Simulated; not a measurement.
# Si: a line through a two-coordinate scan

Aim: follow the energy of Si (P6_3/mmc, No. 194; 4 atoms in the cell) along one coordinate, strain +e along x and -e along y, with the other held at engineering shear strain xy = −6 %.

Computed with an electronic-structure code (DFT PBE, scalar-relativistic, plane waves, PAW, unless a step's input says otherwise).

## Step 1: The starting structure

The structure is hexagonal, space group P6_3/mmc (No. 194). Conventional cell: a = 3.851 Å, b = 3.851 Å, c = 6.365 Å, α = 90.00°, β = 90.00°, γ = 120.00°. Around Si (site symmetry 3m) lie 4 Si at 2.36 to 2.38 Å.

Coordinates:

```xyz
4
Lattice="3.8511 0.0000 0.0000 -1.9255 3.3351 0.0000 0.0000 0.0000 6.3647" Properties=species:S:1:pos:R:3 pbc="T T T"
Si    0.0000    2.2234    0.4005
Si    1.9255    1.1117    3.5829
Si    0.0000    2.2234    2.7818
Si    1.9255    1.1117    5.9641
```

It goes back to an entry of the Materials Project, which need not be the stable form.

This cell was relaxed beforehand with the same method: volume 20.44 Å³/atom, gap on the mesh 0.45 eV.

## Step 2: Plan of the line

The energy is mapped over two homogeneous strains (x along [1 0 0], y along [1 2 0], z along [0 0 1] of the conventional cell).

- engineering shear strain xy: 9 values from −8 to 8 %
- strain +e along x and -e along y: 9 values from −7.00 to 7.00 %

Nothing else is relaxed (fractional coordinates fixed). Energies count from the relaxed crystal. Points are written as (first, second).

## Step 3: Grid point (−6 %, −7.00 %)

The input, input.yaml:

```yaml
crystal:
  lattice:
    - [3.5815064503, -0.1155324661, 0.0]
    - [-1.8908072758, 3.6263607058, 0.0]
    - [0.0, 0.0, 6.3646810974]
  atoms:
    - { symbol: Si, position: [0.3333333333, 0.6666666667, 0.0629320729] }
    - { symbol: Si, position: [0.6666666667, 0.3333333333, 0.5629320729] }
    - { symbol: Si, position: [0.3333333333, 0.6666666667, 0.4370679271] }
    - { symbol: Si, position: [0.6666666667, 0.3333333333, 0.9370679271] }
basis:
  ecutwfc: 420
kpoints:
  mp_grid: { grid: [12, 12, 6] }
hamiltonian:
  xc: pbe
  pseudopotentials: { kind: paw, paw: { folder: soft_1 } }
scf:
  occupations: { method: gaussian, width: 0.05 }
output:
  forces: true
  stress: true
  eigenvalues: true
```

Launch:

```sh
$ dft run input.yaml --threads 2 --pin off --max-ram 4096MiB --backend cpu --events-out ev --progress --plain --runs-dir out
```

The program printed, cut to the lines that bear on the results:

```text
Warning: RAYON_NUM_THREADS=2 ignored (pool sized by the plan → 2); use --threads N
[...]
Pseudopotentials: kind: paw
Pseudopotential: Si, paw, valence charge 4, recommended cutoff 420 eV (normal), <dir>
Functional definition: PBE
[...]
Crystal: 4 atoms, lattice volume = 81.273 Å³
Basis set: ecut = 420 eV, 1585 PW (Γ), exchange–correlation on 48×60×90 points (8 copies of the dense FFT grid, shifted against one another)
Bands: 12, of which v1, the nominal top of the filled ones, is band 8 counted from 1 (7 counted from 0)
Symmetry: 4 space group operations
Space group: P21/m (ITA 11), of the structure as read, at distance tolerance 4.3e-5 Å
k-points: 296 of 864
[...]
SCF iter   1: F=—  HF=-2543.131586 eV  |F-HF|=—  |Δ(HF+E_count)|=         —  Δρ=4.65e-2  dr2=1.70e0  ethr=3.10e-3  ⟨swp⟩=7.5  Hψ=28977  notcnv=0
[...]
SCF iter   6: F=-2542.706788 eV  HF=-2542.706788 eV  |F-HF|=3.61e-8  |Δ(HF+E_count)|=   3.92e-6  Δρ=1.01e-5  dr2=9.60e-8  ethr=6.25e-10  ⟨swp⟩=7.5  Hψ=21774  notcnv=0
[...]
SCF converged after 6 iterations
Free energy (F): -2542.706788 eV
[...]
E sigma→0 (E₀):  -2542.706700 eV
Entropy (-TS):   -0.000176 eV (-0.044 meV/atom)
Fermi energy:    6.332941 eV
[...]
--- Forces (eV/Å), atoms counted from 1 ---
  atom   1  Si     0.72132152     0.95733601     0.19607449
  atom   2  Si    -0.72132152    -0.95733601     0.19607449
  atom   3  Si     0.72132152     0.95733601    -0.19607449
  atom   4  Si    -0.72132152    -0.95733601    -0.19607449
[...]
--- Stress (GPa, compression-positive) ---
       13.758817       5.285674       0.000000
        5.285674      -8.834739       0.000000
        0.000000       0.000000       0.081882
  P = ⅓ Tr σ = 1.6687 GPa (16.687 kbar)
--- Band table (eV; the first three rows and the last of 296) ---
  k-point 0: bands = ["-5.8488", "-3.6194", "-0.8875", "4.3993", "5.2438", "5.9739", "6.0197", "6.4104", "6.7033", "8.3382", "8.3390", "8.6511"]
[...]
```

Wall time 14 s (2 threads of Arm Neoverse N1, shared host); peak memory 0.5 GiB.

On the map this point reads 124 meV/atom.

## Step 4: Grid point (−6 %, −5.25 %)

Changes to input.yaml since step 3:

```diff
@@ -2,4 +2,4 @@
   lattice:
-    - [3.5815064503, -0.1155324661, 0.0]
-    - [-1.8908072758, 3.6263607058, 0.0]
+    - [3.6489003888, -0.1155324661, 0.0]
+    - [-1.9245042451, 3.5679958429, 0.0]
     - [0.0, 0.0, 6.3646810974]
```

Launch:

```sh
$ dft run input.yaml --threads 2 --pin off --max-ram 4096MiB --backend cpu --events-out ev --progress --plain --runs-dir out
```

The program printed, cut to the lines that bear on the results:

```text
[...]
SCF converged after 7 iterations
Free energy (F): -2542.886804 eV
[...]
E sigma→0 (E₀):  -2542.886665 eV
Entropy (-TS):   -0.000278 eV (-0.069 meV/atom)
Fermi energy:    6.301526 eV
[...]
--- Forces (eV/Å), atoms counted from 1 ---
  atom   1  Si     0.65342853     0.75604515     0.12830224
  atom   2  Si    -0.65342853    -0.75604515     0.12830224
  atom   3  Si     0.65342853     0.75604515    -0.12830224
  atom   4  Si    -0.65342853    -0.75604515    -0.12830224
[...]
--- Stress (GPa, compression-positive) ---
       10.207276       5.265507       0.000000
        5.265507      -7.040940       0.000000
        0.000000       0.000000       0.075708
  P = ⅓ Tr σ = 1.0807 GPa (10.807 kbar)
--- Band table (eV; the first three rows and the last of 296) ---
  k-point 0: bands = ["-5.8417", "-3.6069", "-0.8841", "4.5081", "5.0756", "5.9589", "6.0885", "6.5468", "6.6899", "8.1227", "8.5040", "8.8486"]
[...]
```

Wall time 16 s (2 threads of Arm Neoverse N1, shared host); peak memory 0.5 GiB.

Energy on the map's scale: 79 meV/atom.

## Step 5: Point (−6 %, −3.50 %)

Changes to input.yaml since step 4:

```diff
@@ -2,4 +2,4 @@
   lattice:
-    - [3.6489003888, -0.1155324661, 0.0]
-    - [-1.9245042451, 3.5679958429, 0.0]
+    - [3.7162943274, -0.1155324661, 0.0]
+    - [-1.9582012143, 3.50963098, 0.0]
     - [0.0, 0.0, 6.3646810974]
```

Launch:

```sh
$ dft run input.yaml --threads 2 --pin off --max-ram 4096MiB --backend cpu --events-out ev --progress --plain --runs-dir out
```

The program printed, cut to the lines that bear on the results:

```text
[...]
SCF converged after 6 iterations
Free energy (F): -2543.017276 eV
[...]
E sigma→0 (E₀):  -2543.017153 eV
Entropy (-TS):   -0.000245 eV (-0.061 meV/atom)
Fermi energy:    6.293223 eV
[...]
--- Forces (eV/Å), atoms counted from 1 ---
  atom   1  Si     0.58554568     0.53742773     0.07723087
  atom   2  Si    -0.58554568    -0.53742773     0.07723087
  atom   3  Si     0.58554568     0.53742773    -0.07723087
  atom   4  Si    -0.58554568    -0.53742773    -0.07723087
[...]
--- Stress (GPa, compression-positive) ---
        6.812768       5.230494       0.000000
        5.230494      -4.921885       0.000000
        0.000000       0.000000       0.081995
  P = ⅓ Tr σ = 0.6576 GPa (6.576 kbar)
--- Band table (eV; the first three rows and the last of 296) ---
  k-point 0: bands = ["-5.8366", "-3.5979", "-0.8819", "4.6027", "4.9451", "5.9454", "6.1485", "6.4278", "6.9352", "7.9726", "8.5439", "9.0224"]
[...]
```

Wall time 14 s (2 threads of Arm Neoverse N1, shared host); peak memory 0.5 GiB.

That is 46 meV/atom from the zero.

## Step 6: Grid point (−6 %, −1.75 %)

Changes to input.yaml since step 5:

```diff
@@ -2,4 +2,4 @@
   lattice:
-    - [3.7162943274, -0.1155324661, 0.0]
-    - [-1.9582012143, 3.50963098, 0.0]
+    - [3.783688266, -0.1155324661, 0.0]
+    - [-1.9918981836, 3.4512661172, 0.0]
     - [0.0, 0.0, 6.3646810974]
@@ -23 +23,5 @@
   eigenvalues: true
+  write_density: true
+  write_potential: true
+  elf: true
+  volumetric_format: npy
```

Launch:

```sh
$ dft run input.yaml --threads 2 --pin off --max-ram 4096MiB --backend cpu --events-out ev --progress --plain --runs-dir out
```

The program printed, cut to the lines that bear on the results:

```text
[...]
SCF converged after 6 iterations
Free energy (F): -2543.097144 eV
[...]
E sigma→0 (E₀):  -2543.097115 eV
Entropy (-TS):   -0.000058 eV (-0.014 meV/atom)
Fermi energy:    6.315798 eV
[...]
--- Forces (eV/Å), atoms counted from 1 ---
  atom   1  Si     0.52188036     0.30341907     0.04399745
  atom   2  Si    -0.52188036    -0.30341907     0.04399745
  atom   3  Si     0.52188036     0.30341907    -0.04399745
  atom   4  Si    -0.52188036    -0.30341907    -0.04399745
[...]
--- Stress (GPa, compression-positive) ---
        3.558186       5.168390      -0.000000
        5.168390      -2.468518       0.000000
       -0.000000       0.000000       0.070829
  P = ⅓ Tr σ = 0.3868 GPa (3.868 kbar)
--- Band table (eV; the first three rows and the last of 296) ---
  k-point 0: bands = ["-5.8338", "-3.5928", "-0.8813", "4.6552", "4.8756", "5.9340", "6.1804", "6.3623", "7.0774", "7.9516", "8.5549", "8.8306"]
[...]
```

Run time: 19 s. Hardware: 2 threads of Arm Neoverse N1, shared host; peak memory 0.51 GiB.

The maps below are laid out on this run's own conventional cell (a, b, c = 3.985, 6.439, 6.365 Å).

Density in a lattice plane of the grid's cell (edges 6.44 and 6.36 Å, at 0.000 of the third edge), which holds Si.

Values in e/Å³, 12 rows by 12 columns:
```
0.03 0.07 0.21 0.27 0.16 0.34 0.44 0.32 0.26 0.24 0.14 0.06
0.02 0.04 0.15 0.37 0.45 0.39 0.21 0.11 0.09 0.08 0.06 0.03
0.02 0.03 0.12 0.36 0.54 0.36 0.14 0.06 0.04 0.04 0.03 0.02
0.02 0.04 0.15 0.37 0.45 0.39 0.21 0.11 0.09 0.08 0.06 0.03
0.03 0.07 0.21 0.27 0.16 0.34 0.44 0.32 0.26 0.24 0.14 0.06
0.04 0.08 0.23 0.34 0.21 0.47 0.62 0.47 0.21 0.34 0.23 0.08
0.03 0.06 0.14 0.24 0.26 0.32 0.44 0.34 0.16 0.27 0.21 0.07
0.02 0.03 0.06 0.08 0.09 0.11 0.21 0.39 0.45 0.37 0.15 0.04
0.02 0.02 0.03 0.04 0.04 0.06 0.14 0.36 0.54 0.36 0.12 0.03
0.02 0.03 0.06 0.08 0.09 0.11 0.21 0.39 0.45 0.37 0.15 0.04
0.03 0.06 0.14 0.24 0.26 0.32 0.44 0.34 0.16 0.27 0.21 0.07
0.04 0.08 0.23 0.34 0.21 0.47 0.62 0.47 0.21 0.34 0.23 0.08
```
Columns run along the first of these edges and rows up along the second, over one cell in 12 and 12 even steps from the bottom left corner. Atoms in the plane (fractional): Si at (0.67, 0.06), Si at (0.33, 0.56), Si at (0.67, 0.44), Si at (0.33, 0.94).

ELF in the same plane.

Values, 12 rows by 12 columns:
```
0.03 0.16 0.51 0.34 0.45 0.52 0.88 0.74 0.46 0.57 0.43 0.12
0.02 0.09 0.45 0.71 0.77 0.70 0.56 0.31 0.20 0.20 0.12 0.04
0.01 0.07 0.48 0.89 0.95 0.86 0.40 0.08 0.03 0.03 0.03 0.02
0.02 0.09 0.45 0.71 0.77 0.70 0.56 0.31 0.20 0.20 0.12 0.04
0.03 0.16 0.51 0.34 0.45 0.52 0.88 0.74 0.46 0.57 0.43 0.12
0.03 0.19 0.60 0.52 0.30 0.76 0.96 0.76 0.30 0.52 0.60 0.19
0.03 0.12 0.43 0.57 0.46 0.74 0.88 0.52 0.45 0.34 0.51 0.16
0.02 0.04 0.12 0.20 0.20 0.31 0.56 0.70 0.77 0.71 0.45 0.09
0.01 0.02 0.03 0.03 0.03 0.08 0.40 0.86 0.95 0.89 0.48 0.07
0.02 0.04 0.12 0.20 0.20 0.31 0.56 0.70 0.77 0.71 0.45 0.09
0.03 0.12 0.43 0.57 0.46 0.74 0.88 0.52 0.45 0.34 0.51 0.16
0.03 0.19 0.60 0.52 0.30 0.76 0.96 0.76 0.30 0.52 0.60 0.19
```
Columns run along the first of these edges and rows up along the second, over one cell in 12 and 12 even steps from the bottom left corner. Atoms in the plane (fractional): Si at (0.67, 0.06), Si at (0.33, 0.56), Si at (0.67, 0.44), Si at (0.33, 0.94).

Both are smooth fields of the valence electrons: close to the nuclei they are not physical.

Outside the cores ELF peaks at 0.96 on the Si–Si line, 1.1 Å from Si.

On the map this point reads 26 meV/atom.

## Step 7: Point (−6 %, 0.00 %)

Changes to input.yaml since step 6:

```diff
@@ -2,4 +2,4 @@
   lattice:
-    - [3.783688266, -0.1155324661, 0.0]
-    - [-1.9918981836, 3.4512661172, 0.0]
+    - [3.8510822046, -0.1155324661, 0.0]
+    - [-2.0255951529, 3.3929012543, 0.0]
     - [0.0, 0.0, 6.3646810974]
@@ -23,5 +23 @@
   eigenvalues: true
-  write_density: true
-  write_potential: true
-  elf: true
-  volumetric_format: npy
```

Launch:

```sh
$ dft run input.yaml --threads 2 --pin off --max-ram 4096MiB --backend cpu --events-out ev --progress --plain --runs-dir out
```

The program printed, cut to the lines that bear on the results:

```text
Warning: RAYON_NUM_THREADS=2 ignored (pool sized by the plan → 2); use --threads N
[...]
[... 3 set-up lines as earlier in the session ...]
[...]
Crystal: 4 atoms, lattice volume = 81.674 Å³
Basis set: ecut = 420 eV, 1619 PW (Γ), exchange–correlation on 54×54×90 points (8 copies of the dense FFT grid, shifted against one another)
Bands: 12, of which v1, the nominal top of the filled ones, is band 8 counted from 1 (7 counted from 0)
[... 2 set-up lines as earlier in the session ...]
k-points: 296 of 864
[...]
SCF iter   1: F=—  HF=-2543.478996 eV  |F-HF|=—  |Δ(HF+E_count)|=         —  Δρ=4.53e-2  dr2=1.54e0  ethr=3.10e-3  ⟨swp⟩=7.3  Hψ=28496  notcnv=0
[...]
SCF iter   6: F=-2543.124853 eV  HF=-2543.124854 eV  |F-HF|=3.40e-8  |Δ(HF+E_count)|=   4.78e-6  Δρ=9.40e-6  dr2=9.46e-8  ethr=6.25e-10  ⟨swp⟩=5.0  Hψ=21607  notcnv=0
[...]
SCF converged after 6 iterations
Free energy (F): -2543.124853 eV
[...]
E sigma→0 (E₀):  -2543.124820 eV
Entropy (-TS):   -0.000066 eV (-0.017 meV/atom)
Fermi energy:    6.380429 eV
[...]
--- Forces (eV/Å), atoms counted from 1 ---
  atom   1  Si     0.46017013     0.04924061     0.03011852
  atom   2  Si    -0.46017013    -0.04924061     0.03011852
  atom   3  Si     0.46017013     0.04924061    -0.03011852
  atom   4  Si    -0.46017013    -0.04924061    -0.03011852
[...]
--- Stress (GPa, compression-positive) ---
        0.471360       5.089803       0.000000
        5.089804       0.329488       0.000000
        0.000000       0.000000       0.053127
  P = ⅓ Tr σ = 0.2847 GPa (2.847 kbar)
--- Band table (eV; the first three rows and the last of 296) ---
  k-point 0: bands = ["-5.8331", "-3.5913", "-0.8815", "4.6309", "4.8988", "5.9270", "6.1595", "6.3739", "7.0646", "8.0967", "8.5556", "8.6775"]
[...]
```

It took 15 s on 2 threads of Arm Neoverse N1, shared host; peak memory 0.5 GiB.

That is 20 meV/atom from the zero.

(Part 1 of 2 ends here.)
